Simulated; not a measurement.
# Cu on a Al(110) slab cut from the Fm-3m phase: a probe moved over the surface at fixed height, part 4 of 4

Aim: map the energy of Cu on a Al(110) slab cut from the Fm-3m phase (16 atoms of substrate and one adsorbate in a 2 × 2 cell) over two coordinates, and find its wells, ridges and stiffness.

DFT PBE+D3(BJ), scalar-relativistic, plane waves, PAW. Earlier steps stand in the parts before.

### Step 13. The run at (0/6, 3/8) of the map's two axes

input.yaml reads:

```yaml
crystal:
  lattice:
    - [5.6324246412, 0.0, 0.0]
    - [0.0, 7.9654513166, 0.0]
    - [0.0, 0.0, 21.2293510975]
  atoms:
    - { symbol: Al, position: [0.25, 0.25, 0.1884183827] }
    - { symbol: Al, position: [0.25, 0.75, 0.1884183827] }
    - { symbol: Al, position: [0.75, 0.25, 0.1884183827] }
    - { symbol: Al, position: [0.75, 0.75, 0.1884183827] }
    - { symbol: Al, position: [0.0, 0.0, 0.2547466541] }
    - { symbol: Al, position: [0.0, 0.5, 0.2547466541] }
    - { symbol: Al, position: [0.5, 0.0, 0.2547466541] }
    - { symbol: Al, position: [0.5, 0.5, 0.2547466541] }
    - { symbol: Al, position: [0.25, 0.25, 0.3240951258] }
    - { symbol: Al, position: [0.25, 0.75, 0.3240951258] }
    - { symbol: Al, position: [0.75, 0.25, 0.3240951258] }
    - { symbol: Al, position: [0.75, 0.75, 0.3240951258] }
    - { symbol: Al, position: [0.0, 0.0, 0.3876402562] }
    - { symbol: Al, position: [0.0, 0.5, 0.3876402562] }
    - { symbol: Al, position: [0.5, 0.0, 0.3876402562] }
    - { symbol: Al, position: [0.5, 0.5, 0.3876402562] }
    - { symbol: Cu, position: [0.0, 0.1875, 0.4912703667] }
basis:
  ecutwfc: 420
kpoints:
  mp_grid: { grid: [5, 4, 1] }
hamiltonian:
  xc: pbe
  dispersion: d3bj
scf:
  occupations: { method: gaussian, width: 0.1 }
output:
  forces: true
  eigenvalues: true
efield:
  axis: 3
  dipole_correction: true
  ramp_width: 0.04
```

Command:

```bash
dft run input.yaml --threads 1 --pin off --max-ram 3072MiB --backend cpu --events-out ev --progress --plain --runs-dir out
```

Output:

```text
Warning: RAYON_NUM_THREADS=1 ignored (pool sized by the plan → 1); use --threads N
Engine: dft, x86_64-unknown-linux-gnu
Pseudopotentials: kind: paw
Pseudopotential: Al, paw, valence charge 3, recommended cutoff 420 eV (normal), Al.paw
Pseudopotential: Cu, paw, valence charge 19, recommended cutoff 420 eV (normal), Cu.paw
Functional definition: PBE
  parameter kappa = 0.804
  parameter beta = 0.06672455060314922
  exchange = pbe_x(kappa = kappa, mu = beta*pi^2/3)
  correlation = pbe_c(beta = beta)
Crystal: 17 atoms, lattice volume = 952.451 Å³
Basis set: ecut = 420 eV, 18655 PW (Γ), exchange–correlation on 80×108×288 points (8 copies of the dense FFT grid, shifted against one another)
Bands: 51, of which v1, the nominal top of the filled ones, is band 34 counted from 1 (33 counted from 0)
Symmetry: 2 space group operations
Space group: Pm (ITA 6), of the structure as read, at distance tolerance 9.8e-5 Å
k-points: 9 of 20 (time reversal used)
Non-local potential: Al, projectors of the file, l = 0: 2, l = 1: 2, l = 2: 1
Non-local potential: Cu, projectors of the file, l = 0: 3, l = 1: 2, l = 2: 3, l = 3: 1
PAW form: soft (Blöchl's): semilocal exchange-correlation on the pseudo side does not see the compensation charge
PAW one-centre angular grid: Al, 110 points (default); XC on 64 Gauss nodes
PAW one-centre angular grid: Cu, 590 points (default); XC on 64 Gauss nodes
Initial density: superposition of atomic densities (neutral atoms: chi_scale 0, normalization atom), corrected by the library's trained network
Initial wavefunctions: pseudopotential atomic-orbital guess
Functional: x = pbe(κ = 0.804, μ = 0.2195149727645171), c = pbe(β = 0.06672455060314922)
SCF iter   1: F=—  HF=-15221.890041 eV  |F-HF|=—  |Δ(HF+E_count)|=         —  Δρ=1.87e-3  dr2=1.30e-1  ethr=1.77e-3  p=0.048 e·Å  D=9.15e-3 V/Å  ΔV_dip=-0.19 eV  dr2_dipole=3.12e-2  V_vac-E_F(+/−)=3.81/4.01 eV  ⟨swp⟩=12.8  Hψ=2895  notcnv=0  defer=2
efield: sawtooth ramp at fractional position 0.8198 (placed from the atoms, in the widest stretch of the axis that holds none; the zero of the levels goes with the place), width 0.0400; the density the first Hamiltonian is built on has a dipole p = 0.048 e·Å; the dipole correction subtracts the counter field D = 9.15e-3 V/Å, which shifts the + side's vacuum level by -0.19 eV against the − side's; the planar-averaged density in the ramp window peaks in size at 3.6e-5 e/Å³
preconditioner: auto → LDOS  [metal: Δε(μ)=0.020 eV  Ē_g=5.547 eV  σ=0.100 eV  W_gap=0.11  n_scr=88 (ndim 8)  ℏωp=9.2 eV  f_vac=0.551  D(μ)=10.02/eV (n_scr^D=36)  β→1.0]
SCF iter   2: F=—  HF=-15221.896208 eV  |F-HF|=—  |Δ(HF+E_count)|=   6.17e-3  Δρ=3.56e-3  dr2=1.15e-1  ethr=1.94e-4  p=0.022 e·Å  D=4.27e-3 V/Å  ΔV_dip=-0.09 eV  dr2_dipole=1.09e-2  V_vac-E_F(+/−)=3.98/4.07 eV  ⟨swp⟩=2.9  Hψ=885  notcnv=0  defer=36
SCF iter   3: F=—  HF=-15221.885504 eV  |F-HF|=—  |Δ(HF+E_count)|=   1.07e-2  Δρ=2.39e-3  dr2=3.43e-2  ethr=1.72e-4  p=0.025 e·Å  D=4.67e-3 V/Å  ΔV_dip=-0.10 eV  dr2_dipole=2.12e-3  V_vac-E_F(+/−)=3.96/4.05 eV  ⟨swp⟩=2.0  Hψ=728  notcnv=0  defer=36
SCF iter   4: F=—  HF=-15221.879504 eV  |F-HF|=—  |Δ(HF+E_count)|=   6.00e-3  Δρ=2.98e-4  dr2=4.42e-3  ethr=5.12e-5  p=0.018 e·Å  D=3.44e-3 V/Å  ΔV_dip=-0.07 eV  dr2_dipole=1.85e-3  V_vac-E_F(+/−)=3.98/4.05 eV  ⟨swp⟩=2.0  Hψ=602  notcnv=0  defer=18
SCF iter   5: F=—  HF=-15221.879308 eV  |F-HF|=—  |Δ(HF+E_count)|=   1.97e-4  Δρ=1.29e-4  dr2=1.22e-3  ethr=6.59e-6  p=0.012 e·Å  D=2.29e-3 V/Å  ΔV_dip=-0.05 eV  dr2_dipole=4.64e-4  V_vac-E_F(+/−)=4.00/4.05 eV  ⟨swp⟩=2.4  Hψ=550  notcnv=0  defer=18
SCF iter   6: F=—  HF=-15221.879256 eV  |F-HF|=—  |Δ(HF+E_count)|=   5.19e-5  Δρ=4.10e-5  dr2=9.15e-5  ethr=1.83e-6  p=0.008 e·Å  D=1.61e-3 V/Å  ΔV_dip=-0.03 eV  dr2_dipole=3.52e-5  V_vac-E_F(+/−)=4.02/4.05 eV  ⟨swp⟩=1.8  Hψ=429  notcnv=0  defer=18
SCF iter   7: F=—  HF=-15221.879850 eV  |F-HF|=—  |Δ(HF+E_count)|=   5.94e-4  Δρ=9.12e-6  dr2=1.92e-6  ethr=1.37e-7  p=0.007 e·Å  D=1.38e-3 V/Å  ΔV_dip=-0.03 eV  dr2_dipole=1.83e-7  V_vac-E_F(+/−)=4.02/4.05 eV  ⟨swp⟩=2.0  Hψ=585  notcnv=0  defer=18
SCF iter   8: F=—  HF=-15221.879851 eV  |F-HF|=—  |Δ(HF+E_count)|=   1.29e-6  Δρ=2.68e-6  dr2=4.39e-7  ethr=2.87e-9  p=0.007 e·Å  D=1.35e-3 V/Å  ΔV_dip=-0.03 eV  dr2_dipole=1.89e-7  V_vac-E_F(+/−)=4.02/4.05 eV  ⟨swp⟩=2.3  Hψ=668  notcnv=0  defer=18
SCF iter   9: F=-15221.879851 eV  HF=-15221.879851 eV  |F-HF|=1.04e-8  |Δ(HF+E_count)|=   8.89e-8  Δρ=1.62e-6  dr2=3.09e-8  ethr=1.49e-10  p=0.007 e·Å  D=1.32e-3 V/Å  ΔV_dip=-0.03 eV  dr2_dipole=6.15e-9  V_vac-E_F(+/−)=4.02/4.05 eV  ⟨swp⟩=36.8  Hψ=3091  notcnv=0
SCF 1 converged in 9 iterations: F = -15221.879851 eV  dr2 = 3.09e-8
SCF converged after 9 iterations
Free energy (F): -15221.879851 eV
Harris-Foulkes:  -15221.879851 eV  (|F-HF|=1.04e-8)
Internal energy: -15221.827784 eV  (E = F + TS)
E sigma→0 (E₀):  -15221.853818 eV
Entropy (-TS):   -0.052067 eV (-3.063 meV/atom)
Fermi energy:    -0.401834 eV
Dipole field:    D = 0.001275 V/Å  (p = 0.006709 e·Å, saw-weighted, corrected)
Work function:   Φ+ = 4.0216 eV   Φ− = 4.0486 eV
Levels:          The Fermi level and band energies are counted from a zero that moves with the ramp; work functions are not
--- Per-component energies (eV) ---
  E_band       = -873.509103
  E_kinetic    = 642.576840
  E_local      = -19288.679728  (includes V_loc(G=0)·N_el)
  E_nonlocal   = 571.849524
  E_hartree    = 9144.498698
  E_xc         = -707.929002
  E_vxc        = -555.171101  (∫ρ·V_xc dr)
  E_paw        = -9152.270511  (= ΣΔE_a)
  E_vpaw       = -533.054941  (= ΣTr[D̂ρ^β])
  E_aug_tail   = 0.000247  (compensation charges beyond the density's cutoff)
  E_efield     = 0.000004  (sawtooth field / dipole correction)
  E_vefield    = -0.011448  (∫n·V_field dr)
  E_ewald      = 3571.722294
  E_disp       = -3.596150  (pairwise vdW)
  E_smearing   = -0.052067  (= −TS)
  E_closure    = 0.000000  (closes the sum)
  Σ components = -15221.879851   (vs F -15221.879851, Δ=0.00e0)
--- Forces (eV/Å), atoms counted from 1 ---
  atom   1  Al    -0.04840574    -0.00673208     0.18310663
  atom   2  Al     0.08460228    -0.00969060     0.16115392
  atom   3  Al     0.04840574    -0.00673208     0.18310663
  atom   4  Al    -0.08460228    -0.00969060     0.16115392
  atom   5  Al     0.00000000     0.04683005    -0.14911223
  atom   6  Al     0.00000000    -0.03450212    -0.12264555
  atom   7  Al     0.00000000    -0.03740176    -0.10582341
  atom   8  Al     0.00000000     0.03709668    -0.09656841
  atom   9  Al     0.04705053    -0.00761495    -0.09623829
  atom  10  Al     0.06742463     0.03871001     0.01989528
  atom  11  Al    -0.04705053    -0.00761495    -0.09623829
  atom  12  Al    -0.06742463     0.03871001     0.01989528
  atom  13  Al     0.00000000     0.45193054     0.83662550
  atom  14  Al     0.00000000    -0.34338591     0.40329337
  atom  15  Al     0.00000000    -0.00528801     0.01922098
  atom  16  Al     0.00000000     0.00036517    -0.01502582
  atom  17  Cu     0.00000000    -0.14497179    -1.30575009
  max |Σ_I F_I| component: 4.94e-5 eV/Å
--- Band table (eV; the first three rows and the last of 9) ---
  k-point 0: bands = ["-111.6156", "-69.1101", "-68.9952", "-68.9731", "-10.8543", "-8.6040", "-8.5489", "-8.4234", "-6.3211", "-6.2822", "-6.1902", "-6.1509", "-5.1718", "-4.2933", "-4.2764", "-3.9436", "-3.9109", "-3.9100", "-3.8371", "-3.0644", "-2.9094", "-2.5217", "-2.3525", "-2.1977", "-2.1805", "-1.9624", "-1.8491", "-1.8484", "-1.7866", "-1.7555", "-1.1312", "-1.0963", "-1.0040", "-0.7539", "-0.5651", "-0.2165", "-0.1602", "0.6047", "0.7644", "1.2768", "1.4390", "1.4620", "1.5808", "1.6348", "1.7143", "1.7580", "2.1332", "2.4214", "2.4966", "3.1581", "3.2242"]
  k-point 1: bands = ["-111.6156", "-69.1101", "-68.9952", "-68.9731", "-10.7100", "-9.5633", "-8.2857", "-7.4855", "-6.9369", "-6.1803", "-6.1431", "-5.1168", "-5.0731", "-5.0455", "-5.0293", "-3.9648", "-3.7971", "-3.7797", "-3.6509", "-3.0508", "-3.0254", "-2.5563", "-2.4924", "-2.4072", "-2.1179", "-1.9277", "-1.8719", "-1.8509", "-1.7635", "-1.7172", "-1.4683", "-0.8070", "-0.4500", "-0.4225", "-0.4106", "-0.2143", "0.3792", "0.4311", "0.4685", "0.7246", "0.8150", "0.8169", "1.3189", "1.6860", "2.1577", "2.3159", "2.3825", "2.5360", "2.5852", "2.8228", "2.8488"]
  k-point 2: bands = ["-111.6156", "-69.1101", "-68.9952", "-68.9731", "-10.2802", "-10.2763", "-7.8937", "-7.8663", "-5.7702", "-5.7597", "-5.7291", "-5.7262", "-5.7035", "-5.7010", "-4.8322", "-4.6956", "-3.4405", "-3.4175", "-3.3864", "-3.3819", "-3.1847", "-3.1066", "-2.3216", "-2.0125", "-1.8831", "-1.8563", "-1.8194", "-1.7739", "-1.5703", "-1.2896", "-1.2865", "-1.2469", "-1.2378", "-0.6427", "-0.1546", "-0.1314", "-0.1263", "0.1050", "0.7275", "0.8852", "1.2813", "1.2938", "1.3037", "1.3096", "1.3509", "2.0766", "2.5965", "2.6228", "2.7433", "2.7918", "3.2105"]
  k-point 8: bands = ["-111.6156", "-69.1101", "-68.9952", "-68.9731", "-9.5426", "-9.5388", "-8.6261", "-8.6216", "-7.1650", "-7.1358", "-6.2587", "-6.2297", "-4.9935", "-4.9912", "-4.1585", "-4.1182", "-4.0995", "-3.9776", "-3.2458", "-3.1023", "-2.5245", "-2.4243", "-2.0404", "-1.9441", "-1.8862", "-1.8231", "-1.7850", "-1.6224", "-1.5281", "-1.5079", "-1.4871", "-1.2906", "-0.9944", "-0.3954", "0.0068", "0.3951", "0.8924", "0.9453", "1.1234", "1.1353", "1.4592", "1.5437", "1.9051", "2.0085", "2.1947", "2.4223", "2.8280", "2.8583", "3.0055", "3.1357", "3.5946"]
```

Run time: 31 s. Hardware: 1 thread of Intel Xeon Platinum 8488C (Sapphire Rapids), shared host; peak memory 0.96 GiB.

This gives work function 4.02 eV (top face), 4.05 eV (bottom face); dipole along +c 0.007 e·Å per cell.

### Step 14. The run at (2/6, 3/8) of the map's two axes

input.yaml, as its differences from that of step 13:

```diff
@@ -22,3 +22,3 @@
     - { symbol: Al, position: [0.5, 0.5, 0.3876402562] }
-    - { symbol: Cu, position: [0.0, 0.1875, 0.4912703667] }
+    - { symbol: Cu, position: [0.1666666667, 0.1875, 0.4912703667] }
 basis:
```

Command:

```bash
dft run input.yaml --threads 1 --pin off --max-ram 3072MiB --backend cpu --events-out ev --progress --plain --runs-dir out
```

Output (excerpt; [...] marks lines left out):

```text
[...]
SCF converged after 9 iterations
Free energy (F): -15221.823149 eV
[...]
E sigma→0 (E₀):  -15221.795459 eV
Entropy (-TS):   -0.055379 eV (-3.258 meV/atom)
Fermi energy:    -0.410915 eV
Dipole field:    D = -0.000936 V/Å  (p = -0.004929 e·Å, saw-weighted, corrected)
Work function:   Φ+ = 4.0608 eV   Φ− = 4.0409 eV
[...]
  atom   2  Al     0.04399018    -0.00761275     0.18094468
  atom   3  Al     0.04139922    -0.01612942     0.19318651
  atom   4  Al    -0.03973252    -0.00795435     0.15498836
  atom   5  Al    -0.12190566     0.03106620    -0.14531217
  atom   6  Al    -0.06915301    -0.01604700    -0.12144180
  atom   7  Al     0.12937060    -0.01945995    -0.12197243
  atom   8  Al     0.05461678     0.02395997    -0.10473820
[...]
--- Band table (eV; the first three rows and the last of 11) ---
[...]
```

Wall time 35 s (1 thread of Intel Xeon Platinum 8488C (Sapphire Rapids), shared host); peak memory 1 GiB.

Read from this run: work function 4.06 eV (top face), 4.04 eV (bottom face).

### Step 15. All points together

20 points were computed, 28 more follow by symmetry. Energies in meV, from the lowest computed point:

```tsv
position of Cu17 along the second surface vector, from above Al13 ↓, position of Cu17 along the first surface vector, from above Al13 →	0/6	1/6	2/6	3/6	4/6	5/6
7/8	254	198	98	54	98	198
6/8	230	219	205	203	205	219
5/8	288	306	345	365	345	306
4/8	328	351	394	414	394	351
3/8	288	306	345	365	345	306
2/8	230	219	205	203	205	219
1/8	254	198	98	54	98	198
0/8	292	212	66	0	66	212
```

Geometry at the lowest point:

```xyz
17
Lattice="5.632 0.000 0.000 0.000 7.965 0.000 0.000 0.000 21.229" Properties=species:S:1:pos:R:3 pbc="T T T"
Al    1.408    1.991    4.000
Al    1.408    5.974    4.000
Al    4.224    1.991    4.000
Al    4.224    5.974    4.000
Al    0.000    0.000    5.408
Al    0.000    3.983    5.408
Al    2.816    0.000    5.408
Al    2.816    3.983    5.408
Al    1.408    1.991    6.880
Al    1.408    5.974    6.880
Al    4.224    1.991    6.880
Al    4.224    5.974    6.880
Al    0.000    0.000    8.229
Al    0.000    3.983    8.229
Al    2.816    0.000    8.229
Al    2.816    3.983    8.229
Cu    1.408    0.000   10.429
```

The dipole moment (e·Å) at each point:

```tsv
position of Cu17 along the second surface vector, from above Al13 ↓, position of Cu17 along the first surface vector, from above Al13 →	0/6	1/6	2/6	3/6	4/6	5/6
7/8	0.069	0.065	0.057	0.052	0.057	0.065
6/8	0.038	0.034	0.026	0.021	0.026	0.034
5/8	0.007	0.004	−0.005	−0.011	−0.005	0.004
4/8	−0.006	−0.009	−0.018	−0.024	−0.018	−0.009
3/8	0.007	0.004	−0.005	−0.011	−0.005	0.004
2/8	0.038	0.034	0.026	0.021	0.026	0.034
1/8	0.069	0.065	0.057	0.052	0.057	0.065
0/8	0.081	0.077	0.069	0.063	0.069	0.077
```

On the same grid, work function of the top face (eV):

| position of Cu17 along the second surface vector, from above Al13 ↓, position of Cu17 along the first surface vector, from above Al13 → | 0/6 | 1/6 | 2/6 | 3/6 | 4/6 | 5/6 |
| --- | --- | --- | --- | --- | --- | --- |
| 7/8 | 3.76 | 3.77 | 3.78 | 3.80 | 3.78 | 3.77 |
| 6/8 | 3.89 | 3.90 | 3.92 | 3.94 | 3.92 | 3.90 |
| 5/8 | 4.02 | 4.03 | 4.06 | 4.08 | 4.06 | 4.03 |
| 4/8 | 4.08 | 4.09 | 4.12 | 4.14 | 4.12 | 4.09 |
| 3/8 | 4.02 | 4.03 | 4.06 | 4.08 | 4.06 | 4.03 |
| 2/8 | 3.89 | 3.90 | 3.92 | 3.94 | 3.92 | 3.90 |
| 1/8 | 3.76 | 3.77 | 3.78 | 3.80 | 3.78 | 3.77 |
| 0/8 | 3.71 | 3.71 | 3.73 | 3.74 | 3.73 | 3.71 |

Energy (meV) at eleven even steps along the easiest path on the interpolated surface, from (3/6, 0/8) of the map's two axes: 0, 28, 102, 178, 216, 227, 218, 184, 111, 32, 0.

### Step 16. Outcome

This closing draws on all 4 parts.

| quantity | value |
| --- | --- |
| bulk: relaxed cell (conventional) | a = 3.983 Å, b = 3.983 Å, c = 3.983 Å, α = 90.00°, β = 90.00°, γ = 90.00° |
| bulk: space group (0.01 Å) | Fm-3m (No. 225) |
| bulk: volume | 15.79 Å³/atom |
| lowest point | a bridge site between two Al atoms, (3/6, 0/8) of the map's two axes |
| highest computed point | (3/6, 4/8) of the map's two axes, 414 meV above the lowest |
| dipole moment (e·Å) | −0.024 at (3/6, 4/8) of the map's two axes to 0.081 at (0/6, 0/8) of the map's two axes; 0.063 at the lowest point |
| work function of the top face (eV) | 3.71 at (0/6, 0/8) of the map's two axes to 4.14 at (3/6, 4/8) of the map's two axes; 3.74 at the lowest point |
| time for all points | 11 min on 1 thread, shared host |

**Reading.** The lowest computed point is at a bridge site between two Al atoms, (3/6, 0/8) of the map's two axes. The grid shows no other well, apart from its symmetry copies. The highest computed point, a fourfold hollow over a second-layer Al atom, (3/6, 4/8) of the map's two axes, lies 414 meV above the lowest. On the interpolated surface the easiest way out of the lowest well to its copy in the next cell or period passes a barrier of about 230 meV. The runs have no spin polarisation, so an open-shell adsorbate far from the surface lies too high. The host is rigid and the atom is kept to this plane, so wells and barriers of the map are not those of diffusion.
